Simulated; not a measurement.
# C₉H₁₇HfNO: single points with varied inputs

How do the results and run time of C₉H₁₇HfNO respond when the settings are drawn wide?

Computed with an electronic-structure code, Gaussian basis. Level: the settings change from run to run.

### 1 The molecule

The geometry comes from an earlier relaxation with PBE0-D4 in a triple-zeta def2 set; it is a stationary point, not always the lowest conformer. Hf takes a core potential in def2 sets; no spin-orbit term is included.

29 atoms, charge 0, spin multiplicity 1.

Atoms are counted from 1 here; the program's logs count them from 0.

Bond lengths: C1–O2 1.384 Å, C1–H13 1.096 Å, C1–H14 1.096 Å, C1–H15 1.097 Å, O2–Hf3 1.927 Å, Hf3–C4 2.252 Å, Hf3–N5 2.046 Å, Hf3–C8 2.541 Å, Hf3–C9 2.520 Å, Hf3–C10 2.519 Å, Hf3–C11 2.536 Å, Hf3–C12 2.552 Å, C4–H16 1.095 Å, C4–H17 1.096 Å, C4–H18 1.098 Å, N5–C6 1.436 Å, N5–C7 1.449 Å, C6–H19 1.101 Å and more. Angles: O2–C1–H13 110.9°, O2–C1–H14 110.6°, O2–C1–H15 111.3°, H13–C1–H14 108.0°, H13–C1–H15 108.0°, H14–C1–H15 108.0°, C1–O2–Hf3 168.6°, O2–Hf3–C4 101.8°, O2–Hf3–N5 107.3°, O2–Hf3–C8 130.4°, O2–Hf3–C9 99.8°, O2–Hf3–C10 94.2°, O2–Hf3–C11 119.7°, O2–Hf3–C12 147.8°, C4–Hf3–N5 101.9°, C4–Hf3–C8 81.9°, C4–Hf3–C9 98.8°, C4–Hf3–C10 131.1° and more.

### 2 BLYP/ANO-RCC-VTZP

Options: atoms shaken by 0.08 Å, relativity set to scalar.

Input file in.yaml:

```yaml
crystal:
  periodic: [false, false, false]
  atoms:
    - {symbol: C, position_ang: [2.314436, 1.764374, 1.870708]}
    - {symbol: O, position_ang: [1.274639, 1.223899, 1.263158]}
    - {symbol: Hf, position_ang: [-0.109372, -0.008142, 0.400584]}
    - {symbol: C, position_ang: [-1.872038, 0.445033, 1.591170]}
    - {symbol: N, position_ang: [-0.797422, 0.587192, -1.365818]}
    - {symbol: C, position_ang: [-0.914096, 0.355183, -2.782120]}
    - {symbol: C, position_ang: [-0.488222, 2.199618, -1.418209]}
    - {symbol: C, position_ang: [-0.502044, -2.355591, 1.051586]}
    - {symbol: C, position_ang: [0.555234, -2.160012, 1.493445]}
    - {symbol: C, position_ang: [1.521320, -2.155292, 0.396669]}
    - {symbol: C, position_ang: [0.809121, -2.038647, -0.781305]}
    - {symbol: C, position_ang: [-0.553497, -2.367136, -0.652342]}
    - {symbol: H, position_ang: [2.795320, 2.482102, 1.032021]}
    - {symbol: H, position_ang: [2.047273, 2.309896, 2.631754]}
    - {symbol: H, position_ang: [3.151719, 1.015438, 2.069398]}
    - {symbol: H, position_ang: [-2.742485, -0.150010, 1.354026]}
    - {symbol: H, position_ang: [-1.739380, 0.109178, 2.669078]}
    - {symbol: H, position_ang: [-2.234088, 1.590183, 1.596642]}
    - {symbol: H, position_ang: [-1.841358, 0.515201, -2.985497]}
    - {symbol: H, position_ang: [-0.720526, -0.858494, -2.810559]}
    - {symbol: H, position_ang: [-0.118617, 0.713237, -3.394882]}
    - {symbol: H, position_ang: [-1.651160, 2.576968, -1.686534]}
    - {symbol: H, position_ang: [-0.354525, 2.537165, -0.483990]}
    - {symbol: H, position_ang: [0.084429, 2.613017, -2.114305]}
    - {symbol: H, position_ang: [-1.518291, -2.607254, 1.458999]}
    - {symbol: H, position_ang: [1.129478, -2.188430, 2.276087]}
    - {symbol: H, position_ang: [2.732993, -1.643180, 0.523954]}
    - {symbol: H, position_ang: [1.079951, -2.142259, -1.867243]}
    - {symbol: H, position_ang: [-1.395651, -2.432952, -1.083008]}
basis:
  gaussian: {orbitals: ANO-RCC-VTZP}
hamiltonian: {xc: {name: BLYP}, pseudopotentials: {relativity: scalar}}
output: {forces: true}
```

The run is started by

```
$ dft run in.yaml --threads 11 --pin off --events-out ev --progress --plain --max-ram 174080MiB --backend cuda --devices 0, --max-vram 75GiB
```

The log of the run (excerpt; [...] marks lines left out):

```text
Functional definition: BLYP
  name "BLYP"
  cite "Becke, Phys. Rev. A 38, 3098 (1988) doi:10.1103/PhysRevA.38.3098"
  cite "Lee, Yang & Parr, Phys. Rev. B 37, 785 (1988) doi:10.1103/PhysRevB.37.785"
[...]
4282 factors; their error is unknown
[...]
mean field -423526.12973797 eV, -15564.2981915490 hartree, gradient 2.2e-5 eV, S^2 0.000000; 0 other end points of the search recorded, 0 dependent functions left out
[...]
reference -423526.13045634 eV, -15564.2982179487 hartree; 79, 79 occupied and 593, 593 virtual orbitals, 4282 factors
Total energy: -423526.13045634 eV, -15564.2982179487 hartree
Relativity: scalar
Atom 0 at     2.314436     1.764374     1.870708 Å, force     5.150162    -0.979474    -5.596274 eV/Å
Atom 1 at     1.274639     1.223899     1.263158 Å, force    -4.186624    -2.829667    -1.964960 eV/Å
Atom 2 at    -0.109372    -0.008142     0.400584 Å, force     1.934183     0.347147     0.685933 eV/Å
Atom 3 at    -1.872038     0.445033     1.591170 Å, force    -1.058855     1.655628     1.839189 eV/Å
Atom 4 at    -0.797422     0.587192    -1.365818 Å, force     2.518340     4.009517    -0.990302 eV/Å
Atom 5 at    -0.914096     0.355183    -2.782120 Å, force     5.016584    -6.603810     2.377131 eV/Å
Atom 6 at    -0.488222     2.199618    -1.418209 Å, force    -8.039901    -3.060871     0.522253 eV/Å
Atom 7 at    -0.502044    -2.355591     1.051586 Å, force   -19.926721    -3.837393    -8.325878 eV/Å
[...]
Atom 13 at     2.047273     2.309896     2.631754 Å, force    -1.105341     2.976387     4.627978 eV/Å
Atom 14 at     3.151719     1.015438     2.069398 Å, force    -0.697409     0.637727     0.334111 eV/Å
Atom 15 at    -2.742485    -0.150010     1.354026 Å, force    -0.634100    -0.153261    -0.624718 eV/Å
Atom 16 at    -1.739380     0.109178     2.669078 Å, force     0.193377     0.715238    -0.627956 eV/Å
Atom 17 at    -2.234088     1.590183     1.596642 Å, force     0.770121    -2.177738     0.054865 eV/Å
Atom 18 at    -1.841358     0.515201    -2.985497 Å, force    -5.666005     1.288416    -2.470530 eV/Å
Atom 19 at    -0.720526    -0.858494    -2.810559 Å, force    -0.809492     2.317119    -0.692142 eV/Å
Atom 20 at    -0.118617     0.713237    -3.394882 Å, force     0.339242     0.895228    -0.602667 eV/Å
Atom 21 at    -1.651160     2.576968    -1.686534 Å, force     2.700682    -0.375446     0.532266 eV/Å
Atom 22 at    -0.354525     2.537165    -0.483990 Å, force     0.869994     1.485874     3.404866 eV/Å
Atom 23 at     0.084429     2.613017    -2.114305 Å, force     3.031815     0.906657    -3.058568 eV/Å
Atom 24 at    -1.518291    -2.607254     1.458999 Å, force     1.172741     0.334844     0.230827 eV/Å
Atom 25 at     1.129478    -2.188430     2.276087 Å, force     1.670066    -0.032839     5.524057 eV/Å
Atom 26 at     2.732993    -1.643180     0.523954 Å, force    -3.575607    -1.799123    -0.329445 eV/Å
Atom 27 at     1.079951    -2.142259    -1.867243 Å, force     0.976567     0.767962     1.114742 eV/Å
Atom 28 at    -1.395651    -2.432952    -1.083008 Å, force    -5.663966    -0.506829    -3.682203 eV/Å
Dipole moment:     0.094228     0.025722    -0.270841 e Å
```

It took 18 s on 1 × H100 with 11 threads of AMD EPYC 7R13, shared host; peak host memory 2.2 GiB.

Largest force 21.934 eV/Å, dipole 1.38 D.

### 3 B3LYP/ANO-RCC-VTZP

Set apart from the defaults: multiplicity 3, coordinates scaled by 0.92, finite nuclei.

Input file in.yaml:

```yaml
crystal:
  periodic: [false, false, false]
  atoms:
    - {symbol: C, position_ang: [2.167377, 1.642237, 1.623254]}
    - {symbol: O, position_ang: [1.169481, 1.063741, 1.084710]}
    - {symbol: Hf, position_ang: [-0.015105, -0.028901, 0.345161]}
    - {symbol: C, position_ang: [-1.703222, 0.340969, 1.488191]}
    - {symbol: N, position_ang: [-0.500859, 0.713116, -1.314944]}
    - {symbol: C, position_ang: [-0.793708, 0.264656, -2.522854]}
    - {symbol: C, position_ang: [-0.593117, 2.041920, -1.267630]}
    - {symbol: C, position_ang: [-0.558638, -2.243877, 0.857090]}
    - {symbol: C, position_ang: [0.638988, -2.031390, 1.313215]}
    - {symbol: C, position_ang: [1.428318, -1.841659, 0.300014]}
    - {symbol: C, position_ang: [0.717806, -1.934547, -0.782966]}
    - {symbol: C, position_ang: [-0.508622, -2.186606, -0.437658]}
    - {symbol: H, position_ang: [2.558021, 2.335592, 1.003465]}
    - {symbol: H, position_ang: [1.892302, 2.105452, 2.475519]}
    - {symbol: H, position_ang: [2.895552, 0.980848, 1.849531]}
    - {symbol: H, position_ang: [-2.530485, -0.114952, 1.137493]}
    - {symbol: H, position_ang: [-1.593893, 0.064873, 2.452230]}
    - {symbol: H, position_ang: [-1.889853, 1.333646, 1.486321]}
    - {symbol: H, position_ang: [-1.735264, 0.518747, -2.795677]}
    - {symbol: H, position_ang: [-0.724905, -0.735130, -2.566886]}
    - {symbol: H, position_ang: [-0.172475, 0.648559, -3.225423]}
    - {symbol: H, position_ang: [-1.531582, 2.357946, -1.475984]}
    - {symbol: H, position_ang: [-0.357520, 2.395611, -0.353423]}
    - {symbol: H, position_ang: [0.032872, 2.485073, -1.928768]}
    - {symbol: H, position_ang: [-1.370138, -2.409844, 1.404315]}
    - {symbol: H, position_ang: [0.901669, -2.000134, 2.271754]}
    - {symbol: H, position_ang: [2.401507, -1.644348, 0.345340]}
    - {symbol: H, position_ang: [1.055366, -1.823515, -1.710903]}
    - {symbol: H, position_ang: [-1.279875, -2.298084, -1.054494]}
basis:
  gaussian: {orbitals: ANO-RCC-VTZP, nuclear_model: gaussian}
magnetization: {spin_polarized: true, initial_magnetization: 2}
hamiltonian: {xc: {name: B3LYP}}
```

Same command.

The log of the run (excerpt; [...] marks lines left out):

```text
Functional definition: B3LYP
  name "B3LYP"
  cite "Stephens, Devlin, Chabalowski & Frisch, J. Phys. Chem. 98, 11623 (1994) doi:10.1021/j100096a001"
  cite "Becke, Phys. Rev. A 38, 3098 (1988) doi:10.1103/PhysRevA.38.3098"
  cite "Lee, Yang & Parr, Phys. Rev. B 37, 785 (1988) doi:10.1103/PhysRevB.37.785"
  cite "Vosko, Wilk & Nusair, Can. J. Phys. 58, 1200 (1980) doi:10.1139/p80-159"
[...]
4533 factors; their error is unknown
[...]
mean field -423459.82822146 eV, -15561.8616557580 hartree, gradient 2.1e-6 eV, S^2 2.004655; 10 other end points of the search recorded, 0 dependent functions left out
reference -423459.82859062 eV, -15561.8616693242 hartree; 80, 78 occupied and 592, 594 virtual orbitals, 4533 factors
Total energy: -423459.82859062 eV, -15561.8616693242 hartree
Relativity: scalar
```

It took 34 s on 1 × H100 with 11 threads of AMD EPYC 7R13, shared host; peak host memory 2.2 GiB.

⟨S²⟩ 2.005.

### 4 LC-wPBE/def2-TZVP

Input file in.yaml:

```yaml
crystal:
  periodic: [false, false, false]
  atoms:
    - {symbol: C, position_ang: [2.355845, 1.785040, 1.764407]}
    - {symbol: O, position_ang: [1.271175, 1.156240, 1.179032]}
    - {symbol: Hf, position_ang: [-0.016418, -0.031414, 0.375175]}
    - {symbol: C, position_ang: [-1.851328, 0.370619, 1.617599]}
    - {symbol: N, position_ang: [-0.544412, 0.775127, -1.429286]}
    - {symbol: C, position_ang: [-0.862726, 0.287669, -2.742233]}
    - {symbol: C, position_ang: [-0.644693, 2.219478, -1.377859]}
    - {symbol: C, position_ang: [-0.607215, -2.438996, 0.931619]}
    - {symbol: C, position_ang: [0.694552, -2.208033, 1.427407]}
    - {symbol: C, position_ang: [1.552520, -2.001803, 0.326102]}
    - {symbol: C, position_ang: [0.780223, -2.102768, -0.851050]}
    - {symbol: C, position_ang: [-0.552850, -2.376746, -0.475716]}
    - {symbol: H, position_ang: [2.780457, 2.538687, 1.090723]}
    - {symbol: H, position_ang: [2.056851, 2.288535, 2.690781]}
    - {symbol: H, position_ang: [3.147339, 1.066139, 2.010360]}
    - {symbol: H, position_ang: [-2.750527, -0.124947, 1.236406]}
    - {symbol: H, position_ang: [-1.732492, 0.070514, 2.665468]}
    - {symbol: H, position_ang: [-2.054188, 1.449615, 1.615566]}
    - {symbol: H, position_ang: [-1.886156, 0.563856, -3.038779]}
    - {symbol: H, position_ang: [-0.787940, -0.799054, -2.790094]}
    - {symbol: H, position_ang: [-0.187473, 0.704956, -3.505894]}
    - {symbol: H, position_ang: [-1.664763, 2.562985, -1.604330]}
    - {symbol: H, position_ang: [-0.388609, 2.603925, -0.384156]}
    - {symbol: H, position_ang: [0.035731, 2.701166, -2.096487]}
    - {symbol: H, position_ang: [-1.489280, -2.619396, 1.526429]}
    - {symbol: H, position_ang: [0.980075, -2.174059, 2.469297]}
    - {symbol: H, position_ang: [2.610334, -1.787335, 0.375369]}
    - {symbol: H, position_ang: [1.147136, -1.982082, -1.859678]}
    - {symbol: H, position_ang: [-1.391168, -2.497917, -1.146189]}
basis:
  gaussian: {orbitals: def2-TZVP}
hamiltonian: {xc: {name: LC-wPBE}}
output: {forces: true}
```

Launched as before.

The log of the run (excerpt; [...] marks lines left out):

```text
Functional definition: LC-wPBE
  name "LC-wPBE"
  cite "Vydrov & Scuseria, J. Chem. Phys. 125, 234109 (2006) doi:10.1063/1.2409292"
  cite "Heyd & Scuseria, J. Chem. Phys. 120, 7274 (2004) doi:10.1063/1.1668634"
  cite "Ernzerhof & Perdew, J. Chem. Phys. 109, 3313 (1998) doi:10.1063/1.476928"
  cite "Perdew, Burke & Ernzerhof, Phys. Rev. Lett. 77, 3865 (1996) doi:10.1103/PhysRevLett.77.3865"
  parent pbe
[...]
3019 factors; their error is unknown
1020 factors; integrals over basis functions are off by at most 1.3e-5 eV
[...]
mean field -14454.28845049 eV, -531.1853030871 hartree, gradient 9.8e-6 eV, S^2 0.000000; 0 other end points of the search recorded, 0 dependent functions left out
[...]
reference -14454.28845051 eV, -531.1853030875 hartree; 49, 49 occupied and 434, 434 virtual orbitals, 3019 factors
Total energy: -14454.28845051 eV, -531.1853030875 hartree
[...]
Atom 19 at    -0.787940    -0.799054    -2.790094 Å, force    -0.005920     0.045205    -0.010931 eV/Å
Atom 20 at    -0.187473     0.704956    -3.505894 Å, force    -0.037324    -0.033454     0.064580 eV/Å
Atom 21 at    -1.664763     2.562985    -1.604330 Å, force     0.066918    -0.029014     0.019114 eV/Å
Atom 22 at    -0.388609     2.603925    -0.384156 Å, force    -0.014307    -0.002351    -0.044434 eV/Å
Atom 23 at     0.035731     2.701166    -2.096487 Å, force    -0.041397    -0.040919     0.056235 eV/Å
Atom 24 at    -1.489280    -2.619396     1.526429 Å, force    -0.001186    -0.002728     0.000915 eV/Å
Atom 25 at     0.980075    -2.174059     2.469297 Å, force     0.002523    -0.015640    -0.000302 eV/Å
Atom 26 at     2.610334    -1.787335     0.375369 Å, force     0.003708    -0.015079    -0.000779 eV/Å
Atom 27 at     1.147136    -1.982082    -1.859678 Å, force     0.004205    -0.010097    -0.001491 eV/Å
Atom 28 at    -1.391168    -2.497917    -1.146189 Å, force     0.000128    -0.011116     0.002041 eV/Å
Dipole moment:     0.333382    -0.041298    -0.104518 e Å
```

Run time: 10 s. Hardware: 1 × H100 with 11 threads of AMD EPYC 7R13, shared host.

Largest force 0.261 eV/Å, dipole 1.69 D.

### 5 HSE06/def2-mTZVP

This run has finite nuclei, D3(BJ) dispersion.

in.yaml, as its differences from that of step 4:

```diff
@@ -33,4 +33,3 @@
 basis:
-  gaussian: {orbitals: def2-TZVP}
-hamiltonian: {xc: {name: LC-wPBE}}
-output: {forces: true}
+  gaussian: {orbitals: def2-mTZVP, nuclear_model: gaussian}
+hamiltonian: {xc: {name: HSE06}, dispersion: d3bj}
```

Same command.

The log of the run (excerpt; [...] marks lines left out):

```text
Functional definition: HSE06
  name "HSE06"
  cite "Heyd, Scuseria & Ernzerhof, J. Chem. Phys. 118, 8207 (2003) doi:10.1063/1.1564060"
  cite "Krukau, Vydrov, Izmaylov & Scuseria, J. Chem. Phys. 125, 224106 (2006) doi:10.1063/1.2404663"
  cite "Heyd & Scuseria, J. Chem. Phys. 120, 7274 (2004) doi:10.1063/1.1668634"
  cite "Ernzerhof & Perdew, J. Chem. Phys. 109, 3313 (1998) doi:10.1063/1.476928"
  cite "Perdew, Burke & Ernzerhof, Phys. Rev. Lett. 77, 3865 (1996) doi:10.1103/PhysRevLett.77.3865"
  parent pbe
[...]
  # The whole range is PBE's own exchange, as in plane waves. The composition of these papers is wPBEh.
[...]
3087 factors; their error is unknown
237 factors; integrals over basis functions are off by at most 2.1e-7 eV
[...]
mean field -14443.63542963 eV, -530.7938117911 hartree, gradient 6.2e-5 eV, S^2 0.000000; 0 other end points of the search recorded, 0 dependent functions left out
reference -14443.63549956 eV, -530.7938143609 hartree; 49, 49 occupied and 252, 252 virtual orbitals, 3087 factors
Total energy: -14444.27932148 eV, -530.8174743804 hartree
```

It took 9 s on 1 × H100 with 11 threads of AMD EPYC 7R13, shared host.

### 6 B97M-V/def2-SVPD

Set apart from the defaults: charge -1, multiplicity 2.

in.yaml, as its differences from that of step 5:

```diff
@@ -33,3 +33,5 @@
 basis:
-  gaussian: {orbitals: def2-mTZVP, nuclear_model: gaussian}
-hamiltonian: {xc: {name: HSE06}, dispersion: d3bj}
+  gaussian: {orbitals: def2-SVPD}
+total_charge: -1
+magnetization: {spin_polarized: true, initial_magnetization: 1}
+hamiltonian: {xc: {name: B97M-V}}
```

Same command.

The log of the run (excerpt; [...] marks lines left out):

```text
Functional definition: B97M-V
  name "B97M-V"
  cite "Mardirossian & Head-Gordon, J. Chem. Phys. 142, 074111 (2015) doi:10.1063/1.4907719"
  cite "Becke, J. Chem. Phys. 107, 8554 (1997) doi:10.1063/1.475007"
  cite "Vydrov & Van Voorhis, J. Chem. Phys. 133, 244103 (2010) doi:10.1063/1.3521275"
  # Of w^i u^j: cxij and so on, Table III.
[...]
  gx(w, u) = cx00 + cx01*u + cx02*u^2 + (cx10 + cx11*u)*w
  gss(w, u) = css00 + css02*u^2 + css10*w + (css32*w^3 + css42*w^4)*u^2
  gos(w, u) = cos00 + cos01*u + cos03*u^3 + cos10*w + cos32*w^3*u^2
[...]
      + integral(e_c_pw_mod_opposite_spin*gos(b97_w_opposite, b97_u_opposite)) + vv10(b, c)
3289 factors; their error is unknown
[...]
mean field -14446.60866251 eV, -530.9030760843 hartree, gradient 1.1e-5 eV, S^2 0.751543; 10 other end points of the search recorded, 0 dependent functions left out
reference -14446.60878604 eV, -530.9030806239 hartree; 50, 49 occupied and 344, 345 virtual orbitals, 3289 factors
Total energy: -14446.60878604 eV, -530.9030806239 hartree
```

Wall time 28 s (1 × H100 with 11 threads of AMD EPYC 7R13, shared host).

⟨S²⟩ 0.752.

### 7 MP2/def2-TZVPD

Options: a point charge of 0.50 e beside it, the search for lower states set to off.

in.yaml, as its differences from that of step 6:

```diff
@@ -33,5 +33,6 @@
 basis:
-  gaussian: {orbitals: def2-SVPD}
-total_charge: -1
-magnetization: {spin_polarized: true, initial_magnetization: 1}
-hamiltonian: {xc: {name: B97M-V}}
+  gaussian: {orbitals: def2-TZVPD, point_charges: [{charge: 0.50, position_ang: [7.774, -0.934, 0.904]}]}
+hamiltonian: {xc: {name: HF}}
+correlation: {method: mp2}
+scf: {lower_state_search: off}
+output: {forces: true}
```

Launched as before.

The log of the run:

```text
Functional definition: HF
  name "HF"
  cite "Fock, Z. Phys. 61, 126 (1930) doi:10.1007/BF01340294"
  parent pbe
  exchange = exact_x
  correlation = 0
these checks for a lower state are left out or cut short: starts, cluster_reference, orbital_swaps, neighbouring_geometries, increment
4263 factors; integrals over basis functions are off by at most 1.2e-3 eV
mean field evaluation 1: about -14350.0208 eV, gradient 6.8e1 eV
mean field evaluation 2: about -14350.2147 eV, gradient 6.8e1 eV
mean field evaluation 4: about -14361.2927 eV, gradient 8.2e0 eV
mean field evaluation 8: about -14361.4874 eV, gradient 5.9e-1 eV
mean field -14361.48858302 eV, -527.7749708594 hartree, gradient 2.5e-6 eV, S^2 0.000000; 0 other end points of the search recorded, 0 dependent functions left out
11 core orbitals not correlated: weight in the atoms' cores, before any rotation towards them, 1.000 or more for the frozen orbitals, at most 0.000 for the correlated occupied ones
reference -14361.48858302 eV, -527.7749708594 hartree; 38, 38 occupied and 557, 557 virtual orbitals, 4263 factors
second order -61.63374857 eV of doubles, -0.00000000 eV of singles
the calculation of the forces begins
mean field evaluation 16: about -14361.2726 eV, gradient 1.1e0 eV
Total energy: -14423.12233159 eV, -530.0399693425 hartree
Atom 0 at     2.355845     1.785040     1.764407 Å, force     0.397470     0.339513     0.246074 eV/Å
Atom 1 at     1.271175     1.156240     1.179032 Å, force    -0.169636    -0.144326    -0.113139 eV/Å
Atom 2 at    -0.016418    -0.031414     0.375175 Å, force    -0.155950    -0.309366    -0.147909 eV/Å
Atom 3 at    -1.851328     0.370619     1.617599 Å, force    -0.014775    -0.007251     0.009836 eV/Å
Atom 4 at    -0.544412     0.775127    -1.429286 Å, force     0.154715    -0.335347     0.348804 eV/Å
Atom 5 at    -0.862726     0.287669    -2.742233 Å, force    -0.108121    -0.086466    -0.406001 eV/Å
Atom 6 at    -0.644693     2.219478    -1.377859 Å, force    -0.052852     0.417468    -0.002747 eV/Å
Atom 7 at    -0.607215    -2.438996     0.931619 Å, force    -0.222215    -0.003777     0.167416 eV/Å
Atom 8 at     0.694552    -2.208033     1.427407 Å, force     0.064671     0.055177     0.303066 eV/Å
Atom 9 at     1.552520    -2.001803     0.326102 Å, force     0.250265     0.090530     0.033334 eV/Å
Atom 10 at     0.780223    -2.102768    -0.851050 Å, force     0.077049     0.097872    -0.317857 eV/Å
Atom 11 at    -0.552850    -2.376746    -0.475716 Å, force    -0.215717     0.033386    -0.182783 eV/Å
Atom 12 at     2.780457     2.538687     1.090723 Å, force    -0.027696    -0.022961     0.017238 eV/Å
Atom 13 at     2.056851     2.288535     2.690781 Å, force     0.018277    -0.031822    -0.045651 eV/Å
Atom 14 at     3.147339     1.066139     2.010360 Å, force    -0.028829    -0.016714     0.002384 eV/Å
Atom 15 at    -2.750527    -0.124947     1.236406 Å, force    -0.000587    -0.008713    -0.015132 eV/Å
Atom 16 at    -1.732492     0.070514     2.665468 Å, force     0.012367    -0.003856     0.014429 eV/Å
Atom 17 at    -2.054188     1.449615     1.615566 Å, force     0.004042     0.014478    -0.003901 eV/Å
Atom 18 at    -1.886156     0.563856    -3.038779 Å, force     0.024680     0.003049     0.034582 eV/Å
Atom 19 at    -0.787940    -0.799054    -2.790094 Å, force    -0.000342    -0.004544     0.011017 eV/Å
Atom 20 at    -0.187473     0.704956    -3.505894 Å, force    -0.001088     0.006857     0.035365 eV/Å
Atom 21 at    -1.664763     2.562985    -1.604330 Å, force     0.017351    -0.039750     0.000730 eV/Å
Atom 22 at    -0.388609     2.603925    -0.384156 Å, force    -0.006160    -0.001950     0.010920 eV/Å
Atom 23 at     0.035731     2.701166    -2.096487 Å, force    -0.005479    -0.038386     0.001431 eV/Å
Atom 24 at    -1.489280    -2.619396     1.526429 Å, force    -0.040080    -0.007048     0.029810 eV/Å
Atom 25 at     0.980075    -2.174059     2.469297 Å, force     0.005057    -0.002050     0.054529 eV/Å
Atom 26 at     2.610334    -1.787335     0.375369 Å, force     0.044325     0.011005    -0.000062 eV/Å
Atom 27 at     1.147136    -1.982082    -1.859678 Å, force     0.011547     0.003293    -0.054406 eV/Å
Atom 28 at    -1.391168    -2.497917    -1.146189 Å, force    -0.038718    -0.007732    -0.031050 eV/Å
Dipole moment:     0.164435    -0.010839    -0.157133 e Å
Checks for a lower state left out: starts, cluster_reference, orbital_swaps, neighbouring_geometries, increment
```

It took 15 s on 1 × H100 with 11 threads of AMD EPYC 7R13, shared host; peak host memory 3 GiB.

Largest force 0.578 eV/Å, dipole 1.09 D.

(Part 1 of 2 ends here.)
